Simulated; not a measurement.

Aim: run Pr(OMe)3 (C3H9O3Pr) (triplet) under a spread of inputs, and see what each costs and gives.

Program: an electronic-structure code, Gaussian basis. Level of theory: the settings change from run to run. These are calculated values, not measurements.

### 1 The molecule

The structure was relaxed beforehand with r2SCAN-D4/def2-SVP. Pr takes a core potential in def2 sets; no spin-orbit term is included.

16 atoms, charge 0, spin multiplicity 3.

Atoms are counted from 1 here; the program's logs count them from 0.

Bond lengths: Pr1–O2 2.099 Å, Pr1–O7 2.098 Å, Pr1–O12 2.095 Å, O2–C3 1.387 Å, C3–H4 1.110 Å, C3–H5 1.110 Å, C3–H6 1.109 Å, O7–C8 1.387 Å, C8–H9 1.110 Å, C8–H10 1.109 Å, C8–H11 1.109 Å, O12–C13 1.387 Å, C13–H14 1.109 Å, C13–H15 1.109 Å, C13–H16 1.109 Å. Angles: O2–Pr1–O7 113.0°, O2–Pr1–O12 108.5°, O7–Pr1–O12 108.1°, Pr1–O2–C3 169.1°, O2–C3–H4 111.8°, O2–C3–H5 112.0°, O2–C3–H6 112.1°, H4–C3–H5 106.9°, H4–C3–H6 106.8°, H5–C3–H6 106.9°, Pr1–O7–C8 168.4°, O7–C8–H9 111.7°, O7–C8–H10 112.0°, O7–C8–H11 112.1°, H9–C8–H10 106.8°, H9–C8–H11 106.9°, H10–C8–H11 107.0°, Pr1–O12–C13 164.8° and more.

### 2 wB97/def2-mTZVPP

Set apart from the defaults: coordinates scaled by 0.92.

Contents of in.yaml:

```yaml
crystal:
  periodic: [false, false, false]
  atoms:
    - {symbol: Pr, position_ang: [0.424889, -0.539186, -0.980751]}
    - {symbol: O, position_ang: [1.956000, -0.015734, 0.073256]}
    - {symbol: C, position_ang: [2.805220, 0.360523, 0.947653]}
    - {symbol: H, position_ang: [3.475221, 1.027742, 0.562991]}
    - {symbol: H, position_ang: [3.345735, -0.422608, 1.317311]}
    - {symbol: H, position_ang: [2.359146, 0.815480, 1.744441]}
    - {symbol: O, position_ang: [-0.641831, 0.962193, -1.558624]}
    - {symbol: C, position_ang: [-1.448973, 1.939326, -1.703125]}
    - {symbol: H, position_ang: [-1.598557, 2.163451, -2.687811]}
    - {symbol: H, position_ang: [-1.103981, 2.789261, -1.255821]}
    - {symbol: H, position_ang: [-2.366329, 1.741541, -1.301823]}
    - {symbol: O, position_ang: [-0.690043, -1.690031, 0.089660]}
    - {symbol: C, position_ang: [-1.456841, -2.173756, 0.987807]}
    - {symbol: H, position_ang: [-0.970747, -2.846625, 1.581391]}
    - {symbol: H, position_ang: [-2.256186, -2.660052, 0.580461]}
    - {symbol: H, position_ang: [-1.832705, -1.451533, 1.602995]}
basis:
  gaussian: {orbitals: def2-mTZVPP}
magnetization: {spin_polarized: true, initial_magnetization: 2}
hamiltonian: {xc: {name: wB97}}
scf: {omitted_lower_state_checks: [starts]}
output: {forces: true}
```

Command:

```sh
> dft run in.yaml --threads 4 --pin off --events-out ev --progress --plain --max-ram 6963MiB
```

The program printed, shortened:

```text
Functional definition: wB97
  name "wB97"
  cite "Chai & Head-Gordon, J. Chem. Phys. 128, 084106 (2008) doi:10.1063/1.2834918"
  cite "Becke, J. Chem. Phys. 107, 8554 (1997) doi:10.1063/1.475007"
[...]
  # The coefficients of nought are those of the uniform gas.
[...]
      + integral(e_c_pw_opposite_spin*poly(b97_u_opposite, 1, cos1, cos2, cos3, cos4))
[...]
2193 factors; their error is unknown
684 factors; integrals over basis functions are off by at most 1.6e-5 eV
[...]
mean field -23468.56999681 eV, -862.4540398145 hartree, gradient 9.6e-6 eV, S^2 2.002029; 0 other end points of the search recorded, 0 dependent functions left out
[...]
reference -23468.56998060 eV, -862.4540392192 hartree; 42, 40 occupied and 201, 203 virtual orbitals, 2193 factors
Total energy: -23468.56998060 eV, -862.4540392192 hartree
Atom 0 at     0.424889    -0.539186    -0.980751 Å, force     2.246910    -3.006197    -5.289717 eV/Å
Atom 1 at     1.956000    -0.015734     0.073256 Å, force    -0.484574    -0.474628    -1.622671 eV/Å
Atom 2 at     2.805220     0.360523     0.947653 Å, force     2.052980     0.870079     1.988991 eV/Å
Atom 3 at     3.475221     1.027742     0.562991 Å, force     2.346650     2.261988    -1.127305 eV/Å
Atom 4 at     3.345735    -0.422608     1.317311 Å, force     1.913102    -2.531133     1.355903 eV/Å
Atom 5 at     2.359146     0.815480     1.744441 Å, force    -1.356341     1.563816     2.773788 eV/Å
Atom 6 at    -0.641831     0.962193    -1.558624 Å, force     1.340096    -1.046800    -0.592206 eV/Å
Atom 7 at    -1.448973     1.939326    -1.703125 Å, force    -1.871034     2.306463    -0.403469 eV/Å
Atom 8 at    -1.598557     2.163451    -2.687811 Å, force    -0.619861     0.895794    -3.263586 eV/Å
Atom 9 at    -1.103981     2.789261    -1.255821 Å, force     1.018999     2.965990     1.453262 eV/Å
Atom 10 at    -2.366329     1.741541    -1.301823 Å, force    -3.158779    -0.511538     1.305865 eV/Å
Atom 11 at    -0.690043    -1.690031     0.089660 Å, force     0.981892    -0.416503    -1.703236 eV/Å
Atom 12 at    -1.456841    -2.173756     0.987807 Å, force    -1.777961    -1.208161     2.052138 eV/Å
Atom 13 at    -0.970747    -2.846625     1.581391 Å, force     1.490774    -2.305799     2.106604 eV/Å
Atom 14 at    -2.256186    -2.660052     0.580461 Å, force    -2.767795    -1.690124    -1.203440 eV/Å
Atom 15 at    -1.832705    -1.451533     1.602995 Å, force    -1.355058     2.326754     2.169077 eV/Å
Dipole moment:     0.155414    -0.229627    -0.390766 e Å
Checks for a lower state left out: starts
```

Wall time 4.2 min (4 threads of Intel Xeon at 2.70GHz, shared host); peak memory 2 GiB.

Largest force 6.486 eV/Å, dipole 2.30 D, ⟨S²⟩ 2.002.

### 3 PBE/def2-mTZVPP

This run has D4 dispersion.

Contents of in.yaml:

```yaml
crystal:
  periodic: [false, false, false]
  atoms:
    - {symbol: Pr, position_ang: [0.461836, -0.586072, -1.066034]}
    - {symbol: O, position_ang: [2.126086, -0.017102, 0.079626]}
    - {symbol: C, position_ang: [3.049152, 0.391873, 1.030058]}
    - {symbol: H, position_ang: [3.777414, 1.117111, 0.611946]}
    - {symbol: H, position_ang: [3.636668, -0.459357, 1.431859]}
    - {symbol: H, position_ang: [2.564289, 0.886391, 1.896132]}
    - {symbol: O, position_ang: [-0.697643, 1.045862, -1.694156]}
    - {symbol: C, position_ang: [-1.574971, 2.107963, -1.851223]}
    - {symbol: H, position_ang: [-1.737562, 2.351577, -2.921534]}
    - {symbol: H, position_ang: [-1.199979, 3.031805, -1.365022]}
    - {symbol: H, position_ang: [-2.572097, 1.892979, -1.415025]}
    - {symbol: O, position_ang: [-0.750047, -1.836990, 0.097456]}
    - {symbol: C, position_ang: [-1.583523, -2.362778, 1.073703]}
    - {symbol: H, position_ang: [-1.055159, -3.094158, 1.718903]}
    - {symbol: H, position_ang: [-2.452376, -2.891361, 0.630936]}
    - {symbol: H, position_ang: [-1.992070, -1.577754, 1.742386]}
basis:
  gaussian: {orbitals: def2-mTZVPP}
magnetization: {spin_polarized: true, initial_magnetization: 2}
hamiltonian: {xc: {name: PBE}, dispersion: d4}
scf: {omitted_lower_state_checks: [starts]}
```

Same command.

The program printed:

```text
Functional definition: PBE
  name "PBE"
  cite "Perdew, Burke & Ernzerhof, Phys. Rev. Lett. 77, 3865 (1996) doi:10.1103/PhysRevLett.77.3865"
  parent pbe
  parameter kappa = 0.804
  parameter beta = 0.06672455060314922
  exchange = pbe_x(kappa = kappa, mu = beta*pi^2/3)
  correlation = pbe_c(beta = beta)
these checks for a lower state are left out or cut short: starts
2193 factors; their error is unknown
mean field evaluation 1: about -23422.9506 eV, gradient 1.0e2 eV
mean field evaluation 2: about -20995.6488 eV, gradient 1.0e3 eV
mean field evaluation 4: about -22468.1939 eV, gradient 6.6e2 eV
mean field evaluation 8: about -23461.6998 eV, gradient 2.1e0 eV
mean field evaluation 16: about -23461.8553 eV, gradient 3.4e-2 eV
mean field evaluation 32: about -23461.8982 eV, gradient 6.3e-2 eV
mean field -23461.90540928 eV, -862.2091207405 hartree, gradient 5.1e-6 eV, S^2 2.008470; 0 other end points of the search recorded, 0 dependent functions left out
reference -23461.90547571 eV, -862.2091231817 hartree; 42, 40 occupied and 201, 203 virtual orbitals, 2193 factors
Total energy: -23462.18138329 eV, -862.2192625983 hartree
Checks for a lower state left out: starts
```

Run time: 68 s. Hardware: 4 threads of Intel Xeon at 2.70GHz, shared host; peak memory 1 GiB.

⟨S²⟩ 2.008.

### 4 BHLYP/def2-mTZVPP

Options: a point charge of 1.00 e beside it.

Edit in.yaml of step 3 so:

```diff
@@ -20,5 +20,6 @@
 basis:
-  gaussian: {orbitals: def2-mTZVPP}
+  gaussian: {orbitals: def2-mTZVPP, point_charges: [{charge: 1.00, position_ang: [7.539, 0.517, 0.204]}]}
 magnetization: {spin_polarized: true, initial_magnetization: 2}
-hamiltonian: {xc: {name: PBE}, dispersion: d4}
+hamiltonian: {xc: {name: BHLYP}}
 scf: {omitted_lower_state_checks: [starts]}
+output: {forces: true}
```

Launched as before.

The program printed, shortened:

```text
Functional definition: BHLYP
  name "BHLYP"
  cite "Becke, J. Chem. Phys. 98, 1372 (1993) doi:10.1063/1.464304"
  cite "Becke, Phys. Rev. A 38, 3098 (1988) doi:10.1103/PhysRevA.38.3098"
  cite "Lee, Yang & Parr, Phys. Rev. B 37, 785 (1988) doi:10.1103/PhysRevB.37.785"
[...]
2288 factors; integrals over basis functions are off by at most 1.2e-3 eV
[...]
mean field -23463.72118647 eV, -862.2758493214 hartree, gradient 3.1e-9 eV, S^2 2.002083; 0 other end points of the search recorded, 0 dependent functions left out
[...]
reference -23463.72143410 eV, -862.2758584217 hartree; 42, 40 occupied and 201, 203 virtual orbitals, 2288 factors
Total energy: -23463.72143410 eV, -862.2758584217 hartree
Atom 0 at     0.461836    -0.586072    -1.066034 Å, force    -0.915496    -0.240305    -0.408613 eV/Å
[...]
Atom 7 at    -1.574971     2.107963    -1.851223 Å, force    -0.517998     0.599557    -0.122160 eV/Å
Atom 8 at    -1.737562     2.351577    -2.921534 Å, force     0.148800    -0.208323     0.606274 eV/Å
Atom 9 at    -1.199979     3.031805    -1.365022 Å, force    -0.144834    -0.571411    -0.249659 eV/Å
Atom 10 at    -2.572097     1.892979    -1.415025 Å, force     0.618896     0.044266    -0.230416 eV/Å
Atom 11 at    -0.750047    -1.836990     0.097456 Å, force    -0.092706    -0.174992     0.209100 eV/Å
Atom 12 at    -1.583523    -2.362778     1.073703 Å, force    -0.496832    -0.326230     0.516599 eV/Å
Atom 13 at    -1.055159    -3.094158     1.718903 Å, force    -0.227803     0.428026    -0.415368 eV/Å
Atom 14 at    -2.452376    -2.891361     0.630936 Å, force     0.541407     0.329213     0.181520 eV/Å
Atom 15 at    -1.992070    -1.577754     1.742386 Å, force     0.278552    -0.386427    -0.432886 eV/Å
Dipole moment:    -0.095498    -0.340282    -0.551676 e Å
Checks for a lower state left out: starts
```

Run time: 3.5 min. Hardware: 4 threads of Intel Xeon at 2.70GHz, shared host; peak memory 1.6 GiB.

Largest force 1.670 eV/Å, dipole 3.15 D, ⟨S²⟩ 2.002.

### 5 CAM-B3LYP/def2-mTZVPP

This run has atoms shaken by 0.03 Å.

Contents of in.yaml:

```yaml
crystal:
  periodic: [false, false, false]
  atoms:
    - {symbol: Pr, position_ang: [0.472266, -0.610695, -1.055398]}
    - {symbol: O, position_ang: [2.157602, -0.008688, 0.056844]}
    - {symbol: C, position_ang: [3.034574, 0.407760, 1.028530]}
    - {symbol: H, position_ang: [3.814122, 1.066960, 0.596831]}
    - {symbol: H, position_ang: [3.639782, -0.456978, 1.474980]}
    - {symbol: H, position_ang: [2.585775, 0.929320, 1.929816]}
    - {symbol: O, position_ang: [-0.695314, 1.020720, -1.655571]}
    - {symbol: C, position_ang: [-1.587851, 2.116515, -1.849449]}
    - {symbol: H, position_ang: [-1.757992, 2.337414, -2.933936]}
    - {symbol: H, position_ang: [-1.265359, 3.028297, -1.360845]}
    - {symbol: H, position_ang: [-2.618820, 1.890831, -1.396085]}
    - {symbol: O, position_ang: [-0.713893, -1.828179, 0.113438]}
    - {symbol: C, position_ang: [-1.582756, -2.308670, 1.116221]}
    - {symbol: H, position_ang: [-1.010998, -3.091940, 1.744000]}
    - {symbol: H, position_ang: [-2.452312, -2.857361, 0.634650]}
    - {symbol: H, position_ang: [-1.946494, -1.596542, 1.694955]}
basis:
  gaussian: {orbitals: def2-mTZVPP}
magnetization: {spin_polarized: true, initial_magnetization: 2}
hamiltonian: {xc: {name: CAM-B3LYP}}
scf: {omitted_lower_state_checks: [starts]}
```

Same command.

The program printed, shortened:

```text
Functional definition: CAM-B3LYP
  name "CAM-B3LYP"
  cite "Yanai, Tew & Handy, Chem. Phys. Lett. 393, 51 (2004) doi:10.1016/j.cplett.2004.06.011"
  cite "Iikura, Tsuneda, Yanai & Hirao, J. Chem. Phys. 115, 3540 (2001) doi:10.1063/1.1383587"
  cite "Becke, Phys. Rev. A 38, 3098 (1988) doi:10.1103/PhysRevA.38.3098"
  cite "Lee, Yang & Parr, Phys. Rev. B 37, 785 (1988) doi:10.1103/PhysRevB.37.785"
  cite "Vosko, Wilk & Nusair, Can. J. Phys. 58, 1200 (1980) doi:10.1139/p80-159"
[...]
  # Exact exchange under (alpha + beta erf(omega r))/r, Becke's under what is left of 1/r.
[...]
2333 factors; their error is unknown
571 factors; integrals over basis functions are off by at most 1.5e-5 eV
[...]
mean field -23468.38802087 eV, -862.4473523222 hartree, gradient 7.0e-6 eV, S^2 2.002757; 0 other end points of the search recorded, 0 dependent functions left out
reference -23468.38820013 eV, -862.4473589098 hartree; 42, 40 occupied and 201, 203 virtual orbitals, 2333 factors
Total energy: -23468.38820013 eV, -862.4473589098 hartree
Checks for a lower state left out: starts
```

It took 3.2 min on 4 threads of Intel Xeon at 2.70GHz, shared host; peak memory 2.5 GiB.

⟨S²⟩ 2.003.

### 6 The runs in one table

| level | charge | multiplicity | geometry | functions | energy (eV) | time |
| --- | --- | --- | --- | --- | --- | --- |
| wB97/def2-mTZVPP | 0 | 3 | scaled | 243 | -23468.570 | 4.2 min |
| PBE/def2-mTZVPP | 0 | 3 | relaxed | 243 | -23462.181 | 68 s |
| BHLYP/def2-mTZVPP | 0 | 3 | relaxed, point charge | 243 | -23463.721 | 3.5 min |
| CAM-B3LYP/def2-mTZVPP | 0 | 3 | shaken | 243 | -23468.388 | 3.2 min |

### 7 Summary of results

```
quantity                      value
    runs                          4
quickest      PBE/def2-mTZVPP, 68 s
 slowest  wB97/def2-mTZVPP, 4.2 min
```

In words: The runs differ in state or geometry as well as level, so their energies can't be set against each other. Run time spans a factor of 4, from PBE/def2-mTZVPP to wB97/def2-mTZVPP. The jobs differ in tasks and options as well as level.
